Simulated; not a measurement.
# C(001) (Cmme bulk, slab 10 Å thick) with one adsorbed B in a 2 × 2 cell: simulated STM, part 4 of 4

Aim: relax C(001) (Cmme bulk, slab 10 Å thick) with one adsorbed B in a 2 × 2 cell, then simulate its STM images at several biases, and see how charge moves on adsorption.

DFT PBE+D3(BJ), scalar-relativistic, plane waves, PAW.

## Step 7: The slab alone, at its places under the adsorbate

File input.yaml:

```yaml
crystal:
  lattice:
    - [4.91219188, 0.0, 0.0]
    - [-2.45609594, 4.25412364, 0.0]
    - [0.0, 0.0, 31.564915581]
  atoms:
    - { symbol: C, position: [0.29168973, 0.08337946, 0.3168074369] }
    - { symbol: C, position: [0.29168973, 0.58337946, 0.3168074369] }
    - { symbol: C, position: [0.79168973, 0.08337946, 0.3168074369] }
    - { symbol: C, position: [0.79168973, 0.58337946, 0.3168074369] }
    - { symbol: C, position: [0.45831027, 0.41662054, 0.3168074369] }
    - { symbol: C, position: [0.45831027, 0.91662054, 0.3168074369] }
    - { symbol: C, position: [0.95831027, 0.41662054, 0.3168074369] }
    - { symbol: C, position: [0.95831027, 0.91662054, 0.3168074369] }
    - { symbol: C, position: [0.04168973, 0.08337946, 0.4318607362] }
    - { symbol: C, position: [0.04168973, 0.58337946, 0.4318607362] }
    - { symbol: C, position: [0.54168973, 0.08337946, 0.4318607362] }
    - { symbol: C, position: [0.54168973, 0.58337946, 0.4318607362] }
    - { symbol: C, position: [0.20831027, 0.41662054, 0.4318607362] }
    - { symbol: C, position: [0.20831027, 0.91662054, 0.4318607362] }
    - { symbol: C, position: [0.70831027, 0.41662054, 0.4318607362] }
    - { symbol: C, position: [0.70831027, 0.91662054, 0.4318607362] }
    - { symbol: C, position: [0.2917117514, 0.0834235028, 0.5393698787] }
    - { symbol: C, position: [0.291694919, 0.5834000762, 0.5393935138] }
    - { symbol: C, position: [0.7916949638, 0.0833899275, 0.5393956953] }
    - { symbol: C, position: [0.7917051572, 0.5834000762, 0.5393935138] }
    - { symbol: C, position: [0.4582882486, 0.4165764972, 0.5393698787] }
    - { symbol: C, position: [0.458305081, 0.9165999238, 0.5393935138] }
    - { symbol: C, position: [0.9583050362, 0.4166100725, 0.5393956953] }
    - { symbol: C, position: [0.9582948428, 0.9165999238, 0.5393935138] }
    - { symbol: C, position: [0.0422825724, 0.0828677902, 0.6471075538] }
    - { symbol: C, position: [0.0424671003, 0.5849342006, 0.6470580024] }
    - { symbol: C, position: [0.5405852178, 0.0828677902, 0.6471075538] }
    - { symbol: C, position: [0.5417563683, 0.5835127366, 0.6472201834] }
    - { symbol: C, position: [0.2094147822, 0.4171322098, 0.6471075538] }
    - { symbol: C, position: [0.2082436317, 0.9164872634, 0.6472201834] }
    - { symbol: C, position: [0.7077174276, 0.4171322098, 0.6471075538] }
    - { symbol: C, position: [0.7075328997, 0.9150657994, 0.6470580024] }
basis:
  ecutwfc: 600.0
  fft_grid_basis: typed
kpoints:
  mp_grid: { grid: [6, 6, 1] }
hamiltonian:
  xc: pbe
  dispersion: d3bj
  pseudopotentials: { kind: paw }
scf:
  occupations: { method: gaussian, width: 0.1 }
output:
  forces: true
  eigenvalues: true
  write_density: true
  volumetric_format: npy
efield:
  axis: 3
  dipole_correction: true
  ramp_width: 0.04
```

The run is started by

```
$ dft run input.yaml --threads 4 --pin off --max-ram 8847MiB --backend cpu --events-out ev --progress --plain --runs-dir out
```

Output:

```text
Warning: RAYON_NUM_THREADS=4 ignored (pool sized by the plan → 4); use --threads N
Engine: dft, aarch64-unknown-linux-gnu
Pseudopotentials: kind: paw
Pseudopotential: C, paw, valence charge 4, recommended cutoff 420 eV (normal), C.paw
Functional definition: PBE
  parameter kappa = 0.804
  parameter beta = 0.06672455060314922
  exchange = pbe_x(kappa = kappa, mu = beta*pi^2/3)
  correlation = pbe_c(beta = beta)
Crystal: 32 atoms, lattice volume = 659.614 Å³
Basis set: ecut = 600 eV, 21919 PW (Γ), exchange–correlation on 80×80×512 points (8 copies of the dense FFT grid, shifted against one another)
Bands: 96, of which v1, the nominal top of the filled ones, is band 64 counted from 1 (63 counted from 0)
Symmetry: 4 space group operations
Space group: Cmm2 (ITA 35), of the structure as read, at distance tolerance 8.7e-5 Å
k-points: 13 of 36
Non-local potential: C, projectors of the file, l = 0: 2, l = 1: 2, l = 2: 1
PAW form: soft (Blöchl's): semilocal exchange-correlation on the pseudo side does not see the compensation charge
PAW one-centre angular grid: C, 110 points (default); XC on 64 Gauss nodes
Initial density: superposition of atomic densities (neutral atoms: chi_scale 0, normalization atom), corrected by the library's trained network
Initial wavefunctions: pseudopotential atomic-orbital guess
Functional: x = pbe(κ = 0.804, μ = 0.2195149727645171), c = pbe(β = 0.06672455060314922)
SCF iter   1: F=—  HF=-8034.205933 eV  |F-HF|=—  |Δ(HF+E_count)|=         —  Δρ=2.27e-3  dr2=9.42e-2  ethr=1.77e-3  p=0.004 e·Å  D=1.14e-3 V/Å  ΔV_dip=-0.04 eV  dr2_dipole=2.98e-2  V_vac-E_F(+/−)=4.38/4.41 eV  ⟨swp⟩=14.8  Hψ=9252  notcnv=0  defer=147
efield: sawtooth ramp at fractional position 0.9620 (placed from the atoms, in the widest stretch of the axis that holds none; the zero of the levels goes with the place), width 0.0400; the density the first Hamiltonian is built on has a dipole p = 0.004 e·Å; the dipole correction subtracts the counter field D = 1.14e-3 V/Å, which shifts the + side's vacuum level by -0.04 eV against the − side's; the planar-averaged density in the ramp window peaks in size at 1.5e-6 e/Å³
preconditioner: auto → LDOS  [insulator: Δε(μ)=0.108 eV  Ē_g=14.960 eV  σ=0.100 eV  W_gap=0.56  n_scr=110 (ndim 8)  ℏωp=16.4 eV  f_vac=0.557  D(μ)=1.25/eV (n_scr^D=4)  ε∞_Penn≈2.2  β→1.0]
SCF iter   2: F=—  HF=-8034.205177 eV  |F-HF|=—  |Δ(HF+E_count)|=   7.56e-4  Δρ=9.22e-4  dr2=2.87e-2  ethr=7.36e-5  p=-0.009 e·Å  D=-2.47e-3 V/Å  ΔV_dip=0.08 eV  dr2_dipole=9.21e-3  V_vac-E_F(+/−)=4.19/4.11 eV  ⟨swp⟩=3.8  Hψ=2467  notcnv=0  defer=239
SCF iter   3: F=—  HF=-8034.201032 eV  |F-HF|=—  |Δ(HF+E_count)|=   4.15e-3  Δρ=2.59e-4  dr2=1.77e-3  ethr=2.24e-5  p=-0.002 e·Å  D=-5.82e-4 V/Å  ΔV_dip=0.02 eV  dr2_dipole=1.63e-4  V_vac-E_F(+/−)=4.26/4.25 eV  ⟨swp⟩=2.2  Hψ=1467  notcnv=0  defer=238
SCF iter   4: F=—  HF=-8034.200760 eV  |F-HF|=—  |Δ(HF+E_count)|=   2.72e-4  Δρ=7.26e-5  dr2=5.30e-5  ethr=1.38e-6  p=-0.002 e·Å  D=-5.81e-4 V/Å  ΔV_dip=0.02 eV  dr2_dipole=2.92e-6  V_vac-E_F(+/−)=4.25/4.23 eV  ⟨swp⟩=3.0  Hψ=1883  notcnv=0  defer=234
SCF iter   5: F=—  HF=-8034.201320 eV  |F-HF|=—  |Δ(HF+E_count)|=   5.60e-4  Δρ=2.06e-5  dr2=6.21e-6  ethr=4.14e-8  p=-0.002 e·Å  D=-6.46e-4 V/Å  ΔV_dip=0.02 eV  dr2_dipole=1.20e-6  V_vac-E_F(+/−)=4.25/4.23 eV  ⟨swp⟩=2.5  Hψ=1889  notcnv=0  defer=233
SCF iter   6: F=—  HF=-8034.201328 eV  |F-HF|=—  |Δ(HF+E_count)|=   8.11e-6  Δρ=5.04e-6  dr2=2.79e-7  ethr=4.85e-9  p=-0.002 e·Å  D=-6.04e-4 V/Å  ΔV_dip=0.02 eV  dr2_dipole=9.58e-8  V_vac-E_F(+/−)=4.25/4.23 eV  ⟨swp⟩=2.0  Hψ=1462  notcnv=0  defer=232
SCF iter   7: F=-8034.201329 eV  HF=-8034.201329 eV  |F-HF|=2.93e-8  |Δ(HF+E_count)|=   4.25e-7  Δρ=1.23e-6  dr2=1.77e-8  ethr=7.81e-11  p=-0.002 e·Å  D=-5.96e-4 V/Å  ΔV_dip=0.02 eV  dr2_dipole=1.61e-10  V_vac-E_F(+/−)=4.25/4.23 eV  ⟨swp⟩=26.8  Hψ=9655  notcnv=0
SCF 1 converged in 7 iterations: F = -8034.201329 eV  dr2 = 1.77e-8
SCF converged after 7 iterations
Free energy (F): -8034.201329 eV
Harris-Foulkes:  -8034.201329 eV  (|F-HF|=2.93e-8)
Internal energy: -8034.194566 eV  (E = F + TS)
E sigma→0 (E₀):  -8034.197947 eV
Entropy (-TS):   -0.006763 eV (-0.211 meV/atom)
Fermi energy:    0.572028 eV
Dipole field:    D = -0.000587 V/Å  (p = -0.002139 e·Å, saw-weighted, corrected)
Work function:   Φ+ = 4.2482 eV   Φ− = 4.2297 eV
Levels:          The Fermi level and band energies are counted from a zero that moves with the ramp; work functions are not
--- Per-component energies (eV) ---
  E_band       = -1101.272911
  E_kinetic    = 2918.562898
  E_local      = -127460.581726  (includes V_loc(G=0)·N_el)
  E_nonlocal   = 877.486359
  E_hartree    = 62343.761181
  E_xc         = -1538.480163
  E_vxc        = -1904.920951  (∫ρ·V_xc dr)
  E_paw        = -3180.398433  (= ΣΔE_a)
  E_vpaw       = -219.376381  (= ΣTr[D̂ρ^β])
  E_aug_tail   = 0.000044  (compensation charges beyond the density's cutoff)
  E_efield     = 0.000001  (sawtooth field / dipole correction)
  E_vefield    = 0.004224  (∫n·V_field dr)
  E_ewald      = 58009.721402
  E_disp       = -4.266129  (pairwise vdW)
  E_smearing   = -0.006763  (= −TS)
  E_closure    = -0.000000  (closes the sum)
  Σ components = -8034.201329   (vs F -8034.201329, Δ=0.00e0)
--- Forces (eV/Å), atoms counted from 1 ---
  atom   1  C      0.00000000    -0.02444755     0.02427980
  atom   2  C     -0.00000251    -0.02444881     0.02427643
  atom   3  C      0.00000000    -0.02445052     0.02427513
  atom   4  C      0.00000251    -0.02444881     0.02427643
  atom   5  C      0.00000000     0.02444755     0.02427980
  atom   6  C      0.00000251     0.02444881     0.02427643
  atom   7  C      0.00000000     0.02445052     0.02427513
  atom   8  C     -0.00000251     0.02444881     0.02427643
  atom   9  C     -0.00001368    -0.02427648    -0.02460811
  atom  10  C      0.00000000    -0.02433136    -0.02453360
  atom  11  C      0.00001368    -0.02427648    -0.02460811
  atom  12  C      0.00000000    -0.02432324    -0.02456782
  atom  13  C     -0.00001368     0.02427648    -0.02460811
  atom  14  C      0.00000000     0.02432324    -0.02456782
  atom  15  C      0.00001368     0.02427648    -0.02460811
  atom  16  C      0.00000000     0.02433136    -0.02453360
  atom  17  C      0.00000000    -0.04509330     0.00815895
  atom  18  C      0.00255443    -0.03737683    -0.00067612
  atom  19  C      0.00000000    -0.03186801     0.00029978
  atom  20  C     -0.00255443    -0.03737683    -0.00067612
  atom  21  C      0.00000000     0.04509330     0.00815895
  atom  22  C     -0.00255443     0.03737683    -0.00067612
  atom  23  C      0.00000000     0.03186801     0.00029978
  atom  24  C      0.00255443     0.03737683    -0.00067612
  atom  25  C     -0.36155246     0.14126667     0.00638558
  atom  26  C      0.00000000    -0.56010129     0.03398711
  atom  27  C      0.36155246     0.14126667     0.00638558
  atom  28  C      0.00000000    -0.12053113    -0.05262702
  atom  29  C     -0.36155246    -0.14126667     0.00638558
  atom  30  C      0.00000000     0.12053113    -0.05262702
  atom  31  C      0.36155246    -0.14126667     0.00638558
  atom  32  C      0.00000000     0.56010129     0.03398711
  max |Σ_I F_I| component: 5.58e-5 eV/Å
--- Band table (eV; the first three rows and the last of 13) ---
  k-point 0: bands = ["-19.1259", "-19.0575", "-19.0045", "-18.9255", "-13.8231", "-13.7847", "-13.7411", "-13.7408", "-13.7408", "-13.7341", "-13.7340", "-13.7323", "-13.7323", "-13.6988", "-13.6929", "-13.6450", "-12.7965", "-12.7607", "-12.7461", "-12.7364", "-12.7364", "-12.7319", "-12.7253", "-12.7250", "-12.7195", "-12.7194", "-12.6908", "-12.6670", "-7.7725", "-7.3327", "-6.9137", "-6.3945", "-5.9115", "-5.8975", "-5.8835", "-5.8835", "-5.8829", "-5.8726", "-5.8723", "-5.8723", "-5.8683", "-5.8680", "-5.8511", "-5.8073", "-2.4756", "-2.4648", "-2.4548", "-2.4537", "-2.4491", "-2.4447", "-2.4307", "-2.4156", "-2.2822", "-1.9513", "-1.8718", "-1.8620", "-1.8614", "-1.8520", "-1.8290", "-1.8133", "-1.8132", "-1.7917", "-1.6514", "-1.2825", "1.7217", "2.0742", "2.2483", "2.2645", "2.2647", "2.2774", "2.3559", "2.3565", "2.3567", "2.3800", "2.4273", "2.8226", "4.0270", "4.1406", "4.9268", "5.3539", "5.4803", "6.4344", "6.6202", "7.7545", "7.9434", "8.0164", "8.0267", "8.0722", "8.0722", "8.0770", "8.0770", "8.0777", "8.0783", "8.0913", "8.1666", "8.2361"]
  k-point 1: bands = ["-18.9599", "-18.8922", "-18.8398", "-18.7615", "-15.0938", "-15.0423", "-15.0020", "-14.9391", "-14.2082", "-14.1989", "-14.1677", "-14.1564", "-14.1347", "-14.1196", "-14.0810", "-14.0701", "-12.1000", "-12.0974", "-12.0670", "-12.0640", "-12.0389", "-12.0347", "-11.9925", "-11.9902", "-11.2541", "-11.2202", "-11.1924", "-11.1471", "-7.5709", "-7.1334", "-6.7172", "-6.3971", "-6.3742", "-6.3734", "-6.3662", "-6.3634", "-6.3491", "-6.3435", "-6.3307", "-6.2014", "-5.7192", "-5.7113", "-5.6964", "-5.6792", "-3.1864", "-3.1276", "-3.1188", "-3.1100", "-3.0987", "-2.8221", "-2.7976", "-2.7889", "-2.7747", "-2.7598", "-2.4937", "-2.2329", "-2.2239", "-2.0842", "-2.0144", "-2.0000", "-1.8412", "-1.8239", "-1.6641", "-1.6525", "2.3592", "2.3688", "2.4631", "2.4789", "2.6127", "2.6292", "2.8587", "2.8672", "2.9085", "3.2157", "3.5095", "3.8545", "4.2485", "4.3640", "5.1533", "5.5673", "5.7056", "6.6576", "6.8293", "7.9672", "8.0384", "8.1241", "8.1883", "8.2824", "8.4912", "8.7495", "8.7840", "8.7886", "8.8088", "8.8145", "8.8392", "8.8469"]
  k-point 2: bands = ["-18.4635", "-18.3980", "-18.3473", "-18.2711", "-16.5089", "-16.4517", "-16.4073", "-16.3392", "-14.6367", "-14.6301", "-14.5907", "-14.5823", "-14.5539", "-14.5430", "-14.4946", "-14.4871", "-10.9143", "-10.9134", "-10.8815", "-10.8802", "-10.8537", "-10.8515", "-10.8086", "-10.8070", "-9.1270", "-9.1011", "-9.0788", "-9.0408", "-7.5527", "-7.5389", "-7.5317", "-7.5229", "-7.5153", "-7.5019", "-7.4849", "-7.4765", "-6.9708", "-6.5408", "-6.1332", "-5.6282", "-5.2394", "-5.2318", "-5.2175", "-5.2006", "-4.7766", "-4.7672", "-4.7558", "-4.7350", "-4.6758", "-4.2798", "-3.9126", "-3.6023", "-3.5942", "-3.5797", "-3.5645", "-3.4573", "-2.5503", "-2.5427", "-2.2502", "-2.2361", "-1.9823", "-1.9662", "-1.6646", "-1.6536", "2.7678", "2.7773", "3.0038", "3.0189", "3.2252", "3.2406", "3.5241", "3.5342", "4.9121", "5.0335", "5.1894", "5.4185", "5.6317", "5.8311", "5.8840", "6.2075", "6.3822", "7.3262", "7.4511", "7.5332", "7.6924", "8.2922", "8.3256", "8.3987", "8.4411", "8.5920", "8.6401", "8.8923", "8.9147", "8.9766", "9.0509", "9.0958"]
  k-point 12: bands = ["-17.9695", "-17.9065", "-17.8576", "-17.7837", "-16.9918", "-16.9330", "-16.8873", "-16.8177", "-16.0310", "-15.9762", "-15.9335", "-15.8683", "-13.3404", "-13.2969", "-13.2622", "-13.2075", "-11.4515", "-11.4291", "-11.4092", "-11.3761", "-9.1684", "-9.1540", "-9.1361", "-9.1093", "-8.9664", "-8.9504", "-8.9335", "-8.9058", "-7.9811", "-7.9616", "-7.9418", "-7.9105", "-6.9485", "-6.9413", "-6.9291", "-6.9096", "-6.3750", "-5.9558", "-5.8826", "-5.8680", "-5.8486", "-5.8222", "-5.5598", "-5.3978", "-5.3939", "-5.3847", "-5.3697", "-5.2168", "-5.0702", "-4.8174", "-4.5066", "-4.5027", "-4.4932", "-4.4792", "-4.4447", "-4.0976", "-3.9849", "-3.7199", "-3.3723", "-2.9453", "-1.2491", "-0.9277", "-0.6465", "-0.2978", "1.7610", "1.8461", "1.9126", "1.9712", "4.9150", "5.0082", "5.0874", "5.1777", "5.5749", "5.7010", "6.3471", "6.4888", "6.5055", "6.6207", "6.7868", "6.8469", "6.8960", "7.0548", "7.0584", "7.8420", "7.9899", "8.0594", "8.1531", "8.1954", "8.3483", "8.4072", "8.5254", "8.6963", "8.8209", "8.9914", "9.1116", "9.1505"]
```

Wall time 41 s (4 threads of Arm Neoverse V1, shared host); peak memory 2.5 GiB.

Read from this run: work function 4.25 eV (top face), 4.23 eV (bottom face).

## Step 8: The adsorbate layer alone

File input.yaml:

```yaml
crystal:
  lattice:
    - [4.91219188, 0.0, 0.0]
    - [-2.45609594, 4.25412364, 0.0]
    - [0.0, 0.0, 31.564915581]
  atoms:
    - { symbol: B, position: [0.875, 0.25, 0.7038091748], spin: 1.0 }
basis:
  ecutwfc: 600.0
  fft_grid_basis: typed
kpoints:
  mp_grid: { grid: [6, 6, 1] }
hamiltonian:
  xc: pbe
  dispersion: d3bj
  pseudopotentials: { kind: paw }
scf:
  occupations: { method: gaussian, width: 0.1 }
output:
  forces: true
  eigenvalues: true
  populations: true
  write_density: true
  volumetric_format: npy
efield:
  axis: 3
  dipole_correction: true
  ramp_width: 0.04
magnetization:
  spin_polarized: true
```

The run is started by

```
$ dft run input.yaml --threads 4 --pin off --max-ram 8847MiB --backend cpu --events-out ev --progress --plain --runs-dir out
```

Output, shortened:

```text
Warning: 8 symmetry operations that the atoms keep within the bar at which the run's group was sought (crystal.symmetry.tolerance 1.0e-5, or twice it) were not taken beside the 4 unitary ones that the detection took (of a slab, those that keep its plane). If the more symmetric cell is [...]
Warning: RAYON_NUM_THREADS=4 ignored (pool sized by the plan → 4); use --threads N
[...]
[... 3 set-up lines as earlier in the session ...]
[...]
Crystal: 1 atoms, lattice volume = 659.614 Å³
[...]
Fermi energy:    -3.742717 eV
Dipole field:    D = -0.000000 V/Å  (p = -0.000000 e·Å, saw-weighted, corrected)
Work function:   Φ+ = 3.9151 eV   Φ− = 3.9151 eV
Levels:          The Fermi level and band energies are counted from a zero that moves with the ramp; work functions are not
[...]
--- Forces (eV/Å), atoms counted from 1 ---
  atom   1  B      0.00000000     0.00000000    -0.00000010
[...]
--- Band table (eV; the first three rows and the last of 26) ---
  k-point 0 ↑: bands = ["-9.7141", "-3.6295", "-3.4331", "-3.4331", "-0.3139", "0.1121"]
[...]
--- Löwdin populations: 1 site ---
  site symbol       q [e]    m [muB]
     0      B      2.9981     0.9992
  spilling = 0.000643 (of n_electrons = 3.000000)
```

Run time: 13 s. Hardware: 4 threads of Arm Neoverse V1, shared host; peak memory 1.1 GiB.

From the log: work function 3.92 eV.

## Step 9: Density difference of adsorption

Slab with adsorbate less slab and adsorbate layer alone, all at the adsorbed geometry (valence pseudo-densities).

Almost no charge crosses the mid-plane, and 0.43 electrons are displaced in all. The induced dipole is −0.03 e Å per cell along the outward normal.

The interaction energy at fixed geometry is −0.85 eV per adsorbate: chemisorption. The adsorbate kept the symmetry of its starting site, which needn't be the most stable one. The top face's vacuum level stands 4.53 eV above the Fermi level with the adsorbate and 4.25 eV for the slab alone at the same geometry (+0.28 eV).

## Step 10: Results

This closing draws on all 4 parts.

```
                                 quantity         value
                  work function, top face       4.57 eV
              gap of the slab on its mesh  none (metal)
     corrugation at −0.25 V, tip 3.5 Å up         47 pm
     corrugation at +0.25 V, tip 4.5 Å up         41 pm
     interaction energy at fixed geometry      -0.85 eV
height of the adsorbate over the top atom        1.79 Å
```

What this shows: At −0.25 V the brightest spots lie over the adsorbed B atom; the darkest points are over the top C atoms away from the adsorbate. At +0.25 V the brightest spots lie over the adsorbed B atom; the darkest points are over the top C atoms away from the adsorbate. The interaction energy at fixed geometry is −0.85 eV per adsorbate: chemisorption. The adsorbate kept the symmetry of its starting site, which needn't be the most stable one. The model has an s-wave tip and no tip-sample forces.

Counted by bands, a gap of 0.09 eV stays open on the mesh in one run that reads as metallic: the smearing reaches across it.
